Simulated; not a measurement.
**AsH₃+ (doublet): one geometry, many settings at scale of all distances = 1.127**

What do other methods and options give for AsH₃+ (doublet) at this geometry, and how long do they take?

The runs use an electronic-structure code, Gaussian basis; the settings change from run to run.

30 further runs of the same task are left out: 1 for a known fault of the program, 28 that didn't finish, 1 set aside as unsound or not needed.

## Step 1: What is computed

The geometry derives from a PBE0/def2-TZVP stationary point (not a proven minimum). All distances are scaled together. No spin-orbit coupling is included. The filled d shell of As may be among the frozen orbitals whatever the setting's name suggests; the logs give the count.

4 atoms, charge 1, spin multiplicity 2.

Atoms are counted from 1 here; the program's logs count them from 0.

Bond lengths: As1–H2 1.687 Å, As1–H3 1.687 Å, As1–H4 1.687 Å. Angles: H2–As1–H3 112.5°, H2–As1–H4 112.5°, H3–As1–H4 112.5°.

As a file:

```xyz
4
AsH3
As    0.0001    0.0000   -0.0182
H     1.6186    0.0155    0.4575
H    -0.8246    1.3958    0.4482
H    -0.7984   -1.4102    0.4506
```

## Step 2: CCSD(T) on UHF/6-31G

in.yaml

```yaml
crystal:
  periodic: [false, false, false]
  atoms:
    - {symbol: As, position_ang: [0.000061, -0.000015, -0.018246]}
    - {symbol: H, position_ang: [1.618559, 0.015496, 0.457485]}
    - {symbol: H, position_ang: [-0.824641, 1.395833, 0.448201]}
    - {symbol: H, position_ang: [-0.798447, -1.410223, 0.450577]}
basis:
  gaussian: {orbitals: 6-31G, fitting: {mean_field: def2-universal-jkfit}}
total_charge: 1
magnetization: {spin_polarized: true, initial_magnetization: 1}
correlation: {method: ccsd_t, electrons: valence}
```

Run with:

```console
> dft run in.yaml --threads 1 --pin off --events-out ev --progress --plain --max-ram 2393MiB
```

Standard output:

```text
Functional definition: HF
  name "HF"
  cite "Fock, Z. Phys. 61, 126 (1930) doi:10.1007/BF01340294"
  parent pbe
  exchange = exact_x
  correlation = 0
320 factors; integrals over basis functions are off by at most 1.2e-1 eV
mean field evaluation 1: about -60822.7792 eV, gradient 5.9e0 eV
mean field evaluation 2: about -60823.0322 eV, gradient 2.3e0 eV
mean field evaluation 4: about -60823.0630 eV, gradient 2.8e-1 eV
mean field evaluation 8: about -60823.0325 eV, gradient 2.3e0 eV
mean field -60823.06718371 eV, -2235.2064916457 hartree, gradient 2.2e-6 eV, S^2 0.754688; 0 other end points of the search recorded, 0 dependent functions left out
9 core orbitals not correlated: weight in the atoms' cores, before any rotation towards them, 1.000 or more for the frozen orbitals, at most 0.000 for the correlated occupied ones
reference -60823.06718371 eV, -2235.2064916457 hartree; 9, 8 occupied and 17, 18 virtual orbitals, 320 factors
second order -5.62366240 eV of doubles, -0.00000000 eV of singles
cycle   1  -5.69123871 eV  change   -6.8e-2 eV  update   6.5e-2
cycle   2  -6.00608762 eV  change   -3.1e-1 eV  update   2.7e-2
cycle   3  -6.00404457 eV  change    2.0e-3 eV  update   7.0e-3
cycle   4  -6.00694424 eV  change   -2.9e-3 eV  update   3.0e-3
cycle   5  -6.00926064 eV  change   -2.3e-3 eV  update   1.3e-3
cycle   6  -6.00870509 eV  change    5.6e-4 eV  update   4.6e-4
cycle   7  -6.00879907 eV  change   -9.4e-5 eV  update   2.0e-4
cycle   8  -6.00890012 eV  change   -1.0e-4 eV  update   7.6e-5
cycle   9  -6.00886773 eV  change    3.2e-5 eV  update   2.9e-5
cycle  10  -6.00888196 eV  change   -1.4e-5 eV  update   9.3e-6
perturbative correction -0.06847322 eV, -0.0025163445 hartree
Total energy: -60829.14453889 eV, -2235.4298303292 hartree
```

Run time: 4.2 s. Hardware: 1 thread of Intel Xeon at 2.50GHz, shared host.

From the report: ⟨S²⟩ of the determinant 0.755 (pure doublet: 0.75); correlation -6.0774 eV; T1 0.006; largest double amplitude 0.07.

## Step 3: HF/def2-mTZVP

in.yaml

```yaml
crystal:
  periodic: [false, false, false]
  atoms:
    - {symbol: As, position_ang: [0.000061, -0.000015, -0.018246]}
    - {symbol: H, position_ang: [1.618559, 0.015496, 0.457485]}
    - {symbol: H, position_ang: [-0.824641, 1.395833, 0.448201]}
    - {symbol: H, position_ang: [-0.798447, -1.410223, 0.450577]}
basis:
  gaussian: {orbitals: def2-mTZVP, fitting: {mean_field: def2-universal-jkfit}}
total_charge: 1
magnetization: {spin_polarized: false, initial_magnetization: 1}
hamiltonian: {xc: hf}
scf: {lower_state_search: light}
output: {orbitals: {seedname: orbitals}}
```

Same command.

Standard output:

```text
Functional definition: HF
  name "HF"
  cite "Fock, Z. Phys. 61, 126 (1930) doi:10.1007/BF01340294"
  parent pbe
  exchange = exact_x
  correlation = 0
320 factors; integrals over basis functions are off by at most 9.2e-1 eV
mean field evaluation 1: about -60832.3823 eV, gradient 8.8e0 eV
mean field evaluation 2: about -60832.7889 eV, gradient 3.9e0 eV
mean field evaluation 4: about -60832.8417 eV, gradient 1.8e-1 eV
mean field evaluation 8: about -60832.8420 eV, gradient 1.4e-5 eV
mean field -60832.84204911 eV, -2235.5657113234 hartree, gradient 1.4e-5 eV, S^2 0.750000; 0 other end points of the search recorded, 0 dependent functions left out
reference -60832.84204911 eV, -2235.5657113234 hartree; 18, 17 occupied and 27, 28 virtual orbitals, 320 factors
Total energy: -60832.84204911 eV, -2235.5657113234 hartree
```

Run time: 1.9 s. Hardware: 1 thread of Intel Xeon at 2.50GHz, shared host.

## Step 4: MP2 on ROHF/cc-pVDZ

Edit in.yaml of step 3 so:

```diff
@@ -8,7 +8,7 @@
 basis:
-  gaussian: {orbitals: def2-mTZVP, fitting: {mean_field: def2-universal-jkfit}}
+  gaussian: {orbitals: cc-pVDZ}
 total_charge: 1
 magnetization: {spin_polarized: false, initial_magnetization: 1}
-hamiltonian: {xc: hf}
+correlation: {method: mp2, electrons: outside_noble_gas}
 scf: {lower_state_search: light}
-output: {orbitals: {seedname: orbitals}}
+output: {forces: true}
```

The command is unchanged.

Standard output, shortened:

```text
Functional definition: HF
  name "HF"
  cite "Fock, Z. Phys. 61, 126 (1930) doi:10.1007/BF01340294"
  parent pbe
[...]
461 factors; integrals over basis functions are off by at most 1.1e-3 eV
[...]
mean field -60832.30335515 eV, -2235.5459146856 hartree, gradient 1.5e-6 eV, S^2 0.750000; 0 other end points of the search recorded, 0 dependent functions left out
[...]
14 core orbitals not correlated: weight in the atoms' cores, before any rotation towards them, 1.000 or more for the frozen orbitals, at most 0.000 for the correlated occupied ones
reference -60832.30335515 eV, -2235.5459146856 hartree; 4, 3 occupied and 24, 25 virtual orbitals, 461 factors
second order -2.76236818 eV of doubles, -0.03550880 eV of singles
[...]
Total energy: -60835.10123212 eV, -2235.6487347678 hartree
Atom 0 at     0.000061    -0.000015    -0.018246 Å, force    -0.006434     0.001571     1.925975 eV/Å
Atom 1 at     1.618559     0.015496     0.457485 Å, force    -2.543588    -0.024294    -0.650473 eV/Å
Atom 2 at    -0.824641     1.395833     0.448201 Å, force     1.295591    -2.193319    -0.635885 eV/Å
Atom 3 at    -0.798447    -1.410223     0.450577 Å, force     1.254431     2.216043    -0.639618 eV/Å
Dipole moment:    -0.000454     0.000111     0.136013 e Å
```

Wall time 5.5 s (1 thread of Intel Xeon at 2.50GHz, shared host).

## Step 5: NEVPT4(SD)(5,4)/6-31G

Edit in.yaml of step 4 so:

```diff
@@ -8,7 +8,5 @@
 basis:
-  gaussian: {orbitals: cc-pVDZ}
+  gaussian: {orbitals: 6-31G}
 total_charge: 1
 magnetization: {spin_polarized: false, initial_magnetization: 1}
-correlation: {method: mp2, electrons: outside_noble_gas}
-scf: {lower_state_search: light}
-output: {forces: true}
+correlation: {method: fic_nevpt4_sd, electrons: valence, active_space: {window: {electrons: 5, orbitals: 4}}}
```

Launched as before.

Standard output:

```text
Functional definition: HF
  name "HF"
  cite "Fock, Z. Phys. 61, 126 (1930) doi:10.1007/BF01340294"
  parent pbe
  exchange = exact_x
  correlation = 0
346 factors; integrals over basis functions are off by at most 4.6e-4 eV
mean field evaluation 1: about -60822.7405 eV, gradient 7.5e0 eV
mean field evaluation 2: about -60822.7739 eV, gradient 7.6e0 eV
mean field evaluation 4: about -60823.0435 eV, gradient 9.7e-1 eV
mean field evaluation 8: about -60823.0460 eV, gradient 1.8e-4 eV
mean field -60823.04596090 eV, -2235.2057117219 hartree, gradient 2.4e-6 eV, S^2 0.750000; 0 other end points of the search recorded, 0 dependent functions left out
reference -60823.04596090 eV, -2235.2057117219 hartree; 18, 17 occupied and 17, 18 virtual orbitals, 346 factors
state -60823.63819349 eV, -2235.2274758681 hartree
state -60823.63819349 eV, -2235.2274758681 hartree; corrected -60829.01906269 eV, -2235.4252191638 hartree
Total energy: -60829.01906269 eV, -2235.4252191638 hartree
```

Run time: 4.7 s. Hardware: 1 thread of Intel Xeon at 2.50GHz, shared host.

From the report: 24 determinants; active occupations 2.00, 1.96, 1.00, 0.04.

## Step 6: BCCD(T) on ROHF/6-31G

Edit in.yaml of step 5 so:

```diff
@@ -11,2 +11,4 @@
 magnetization: {spin_polarized: false, initial_magnetization: 1}
-correlation: {method: fic_nevpt4_sd, electrons: valence, active_space: {window: {electrons: 5, orbitals: 4}}}
+hamiltonian: {pseudopotentials: {relativity: scalar}}
+correlation: {method: bccd_t, electrons: all, diis_vectors: 2}
+scf: {omitted_lower_state_checks: [cluster_reference]}
```

Same command.

Standard output, shortened:

```text
Functional definition: HF
  name "HF"
  cite "Fock, Z. Phys. 61, 126 (1930) doi:10.1007/BF01340294"
  parent pbe
[...]
349 factors; integrals over basis functions are off by at most 2.7e-4 eV
[...]
mean field -61359.47059842 eV, -2254.9189535489 hartree, gradient 1.7e-6 eV, S^2 0.750000; 0 other end points of the search recorded, 0 dependent functions left out
reference -61359.47059842 eV, -2254.9189535489 hartree; 18, 17 occupied and 17, 18 virtual orbitals, 349 factors
second order -7.05471963 eV of doubles, -0.01439465 eV of singles
cycle   1  -6.88167742 eV  change    1.9e-1 eV  update   6.8e-2
[...]
cycle  11  -7.24988080 eV  change    2.8e-5 eV  update   2.0e-5
perturbative correction -0.11139812 eV, -0.0040938053 hartree
Total energy: -61366.83187734 eV, -2255.1894755595 hartree
Relativity: scalar
Checks for a lower state left out: cluster_reference
```

Wall time 8.5 s (1 thread of Intel Xeon at 2.50GHz, shared host).

From the report: correlation -7.3613 eV; largest double amplitude 0.07.

## Step 7: BCCD(T) on ROHF/6-31G

in.yaml

```yaml
crystal:
  periodic: [false, false, false]
  atoms:
    - {symbol: As, position_ang: [0.000061, -0.000015, -0.018246]}
    - {symbol: H, position_ang: [1.618559, 0.015496, 0.457485]}
    - {symbol: H, position_ang: [-0.824641, 1.395833, 0.448201]}
    - {symbol: H, position_ang: [-0.798447, -1.410223, 0.450577]}
basis:
  gaussian: {orbitals: 6-31G, fitting: {mean_field: def2-universal-jkfit}}
total_charge: 1
magnetization: {spin_polarized: false, initial_magnetization: 1}
correlation: {method: bccd_t, electrons: valence, diis_vectors: 4}
scf: {lower_state_search: off}
output: {forces: true}
```

The command is unchanged.

Standard output, shortened:

```text
Functional definition: HF
  name "HF"
  cite "Fock, Z. Phys. 61, 126 (1930) doi:10.1007/BF01340294"
  parent pbe
[...]
320 factors; integrals over basis functions are off by at most 1.2e-1 eV
[...]
mean field -60823.04330018 eV, -2235.2056139421 hartree, gradient 2.9e-6 eV, S^2 0.750000; 0 other end points of the search recorded, 0 dependent functions left out
9 core orbitals not correlated: weight in the atoms' cores, before any rotation towards them, 1.000 or more for the frozen orbitals, at most 0.000 for the correlated occupied ones
reference -60823.04330018 eV, -2235.2056139421 hartree; 9, 8 occupied and 17, 18 virtual orbitals, 320 factors
second order -5.62861660 eV of doubles, -0.01446742 eV of singles
cycle   1  -5.71387482 eV  change   -7.1e-2 eV  update   6.5e-2
[...]
cycle  12  -6.02894526 eV  change    1.3e-6 eV  update   1.8e-6
perturbative correction -0.07371048 eV, -0.0027088103 hartree
[...]
Total energy: -60829.14595592 eV, -2235.4298824041 hartree
Atom 0 at     0.000061    -0.000015    -0.018246 Å, force    -0.005474     0.001337     1.638724 eV/Å
Atom 1 at     1.618559     0.015496     0.457485 Å, force    -2.032952    -0.019445    -0.553020 eV/Å
Atom 2 at    -0.824641     1.395833     0.448201 Å, force     1.035663    -1.753124    -0.541360 eV/Å
Atom 3 at    -0.798447    -1.410223     0.450577 Å, force     1.002764     1.771233    -0.544344 eV/Å
Dipole moment:    -0.000364     0.000089     0.108891 e Å
Checks for a lower state left out: starts, cluster_reference, orbital_swaps, neighbouring_geometries, increment
```

It took 7.5 s on 1 thread of Intel Xeon at 2.50GHz, shared host.

From the report: correlation -6.1027 eV; largest double amplitude 0.07.

## Step 8: CASSCF(3,8)/6-31G

in.yaml

```yaml
crystal:
  periodic: [false, false, false]
  atoms:
    - {symbol: As, position_ang: [0.000061, -0.000015, -0.018246]}
    - {symbol: H, position_ang: [1.618559, 0.015496, 0.457485]}
    - {symbol: H, position_ang: [-0.824641, 1.395833, 0.448201]}
    - {symbol: H, position_ang: [-0.798447, -1.410223, 0.450577]}
basis:
  gaussian: {orbitals: 6-31G}
total_charge: 1
magnetization: {spin_polarized: false, initial_magnetization: 1}
correlation: {active_space: {window: {electrons: 3, orbitals: 8}, states: [{multiplicity: 2, weights: [1, 1, 1, 0.5]}], root: 0}}
```

Same command.

Standard output:

```text
Functional definition: HF
  name "HF"
  cite "Fock, Z. Phys. 61, 126 (1930) doi:10.1007/BF01340294"
  parent pbe
  exchange = exact_x
  correlation = 0
592 factors; integrals over basis functions are off by at most 3.6e-8 eV
mean field evaluation 1: about -60822.7749 eV, gradient 7.6e0 eV
mean field evaluation 2: about -60822.7779 eV, gradient 7.6e0 eV
mean field evaluation 4: about -60823.0426 eV, gradient 9.5e-1 eV
mean field evaluation 8: about -60823.0462 eV, gradient 6.9e-5 eV
mean field -60823.04619625 eV, -2235.2057203707 hartree, gradient 7.4e-7 eV, S^2 0.750000; 0 other end points of the search recorded, 0 dependent functions left out
reference -60823.04619625 eV, -2235.2057203707 hartree; 18, 17 occupied and 17, 18 virtual orbitals, 592 factors
state -60823.57254913 eV, -2235.2250634822 hartree
state -60818.81335930 eV, -2235.0501664820 hartree
state -60817.88122790 eV, -2235.0159112846 hartree
state -60816.67653839 eV, -2234.9716397620 hartree
Total energy: -60823.57254913 eV, -2235.2250634822 hartree
```

Wall time 26 s (1 thread of Intel Xeon at 2.50GHz, shared host).

From the report: 224 determinants; active occupations (of the averaged states) 1.64, 0.88, 0.32, 0.15, 0.01, 0.00, 0.00, 0.00.

## Step 9: CCSDT on ROHF/6-31G

Edit in.yaml of step 8 so:

```diff
@@ -11,2 +11,2 @@
 magnetization: {spin_polarized: false, initial_magnetization: 1}
-correlation: {active_space: {window: {electrons: 3, orbitals: 8}, states: [{multiplicity: 2, weights: [1, 1, 1, 0.5]}], root: 0}}
+correlation: {method: ccsdt, electrons: outside_noble_gas}
```

The command is unchanged.

Standard output, shortened:

```text
Functional definition: HF
  name "HF"
  cite "Fock, Z. Phys. 61, 126 (1930) doi:10.1007/BF01340294"
  parent pbe
[...]
592 factors; integrals over basis functions are off by at most 3.6e-8 eV
[...]
mean field -60823.04619625 eV, -2235.2057203707 hartree, gradient 7.4e-7 eV, S^2 0.750000; 0 other end points of the search recorded, 0 dependent functions left out
14 core orbitals not correlated: weight in the atoms' cores, before any rotation towards them, 1.000 or more for the frozen orbitals, at most 0.000 for the correlated occupied ones
reference -60823.04619625 eV, -2235.2057203707 hartree; 4, 3 occupied and 17, 18 virtual orbitals, 592 factors
second order -1.63762568 eV of doubles, -0.01365914 eV of singles
cycle   1  -2.07921353 eV  change   -4.3e-1 eV  update   6.4e-2
[...]
cycle  14  -2.39564526 eV  change   -1.6e-7 eV  update   2.1e-7
Total energy: -60825.44184152 eV, -2235.2937587104 hartree
```

Wall time 6.5 s (1 thread of Intel Xeon at 2.50GHz, shared host).

From the report: correlation -2.3956 eV; T1 0.012; largest double amplitude 0.07.

## Step 10: CISD/def2-TZVP

Edit in.yaml of step 9 so:

```diff
@@ -8,5 +8,6 @@
 basis:
-  gaussian: {orbitals: 6-31G}
+  gaussian: {orbitals: def2-TZVP}
 total_charge: 1
 magnetization: {spin_polarized: false, initial_magnetization: 1}
-correlation: {method: ccsdt, electrons: outside_noble_gas}
+correlation: {active_space: {ras: {orbitals: [8, 1, 48], electrons: 17, max_holes: 2, max_particles: 2}, fixed_orbitals: true}}
+scf: {lower_state_search: off}
```

The command is unchanged.

Standard output:

```text
Functional definition: HF
  name "HF"
  cite "Fock, Z. Phys. 61, 126 (1930) doi:10.1007/BF01340294"
  parent pbe
  exchange = exact_x
  correlation = 0
these checks for a lower state are left out or cut short: stability, starts, cluster_reference, orbital_swaps, neighbouring_geometries, increment
477 factors; integrals over basis functions are off by at most 1.0e-3 eV
mean field evaluation 1: about -60832.6799 eV, gradient 9.1e0 eV
mean field evaluation 2: about -60832.6807 eV, gradient 9.1e0 eV
mean field evaluation 4: about -60833.1651 eV, gradient 1.6e0 eV
mean field evaluation 8: about -60833.1809 eV, gradient 7.4e-4 eV
mean field -60833.18092195 eV, -2235.5781646708 hartree, gradient 2.2e-6 eV, S^2 0.750000; 0 other end points of the search recorded, 0 dependent functions left out
reference -60833.18092195 eV, -2235.5781646708 hartree; 18, 17 occupied and 48, 49 virtual orbitals, 477 factors
state -60839.92220955 eV, -2235.8259024205 hartree
Total energy: -60839.92220955 eV, -2235.8259024205 hartree
Checks for a lower state left out: stability, starts, cluster_reference, orbital_swaps, neighbouring_geometries, increment
```

Run time: 49 s. Hardware: 1 thread of Intel Xeon at 2.50GHz, shared host.

From the report: 190,596 determinants.

## Step 11: The runs in one table

Where basis and cores are those of an earlier FCI/6-31G run (-60825.4438 eV), and the state is the same kind, the miss against it is given.

| level | correlated | functions | energy (eV) | from FCI (meV) | time |
| --- | --- | --- | --- | --- | --- |
| CCSD(T) on UHF/6-31G | valence | 35 | -60829.1445 |  | 4.2 s |
| HF/def2-mTZVP |  | 45 | -60832.8420 |  | 1.9 s |
| MP2 on ROHF/cc-pVDZ | outside noble gas | 42 | -60835.1012 |  | 5.5 s |
| NEVPT4(SD)(5,4)/6-31G | valence | 35 | -60829.0191 |  | 4.7 s |
| BCCD(T) on ROHF/6-31G (relativity set) | all | 35 | -61366.8319 |  | 8.5 s |
| BCCD(T) on ROHF/6-31G | valence | 35 | -60829.1460 |  | 7.5 s |
| CASSCF(3,8)/6-31G (lowest root of an average) |  | 35 | -60823.5725 |  | 26 s |
| CCSDT on ROHF/6-31G | outside noble gas | 35 | -60825.4418 | 1.9 | 6.5 s |
| CISD/def2-TZVP | valence | 66 | -60839.9222 |  | 49 s |

## Step 12: Summary of results

| quantity | value |
| --- | --- |
| runs | 9 |
| quickest | HF/def2-mTZVP, 1.9 s |
| slowest | CISD/def2-TZVP, 49 s |

**Reading.** Total energies in different bases, with other cores or another treatment of relativity can't be set against each other. CISD/def2-TZVP took 26 times as long as HF/def2-mTZVP; the jobs differ in more than the method.
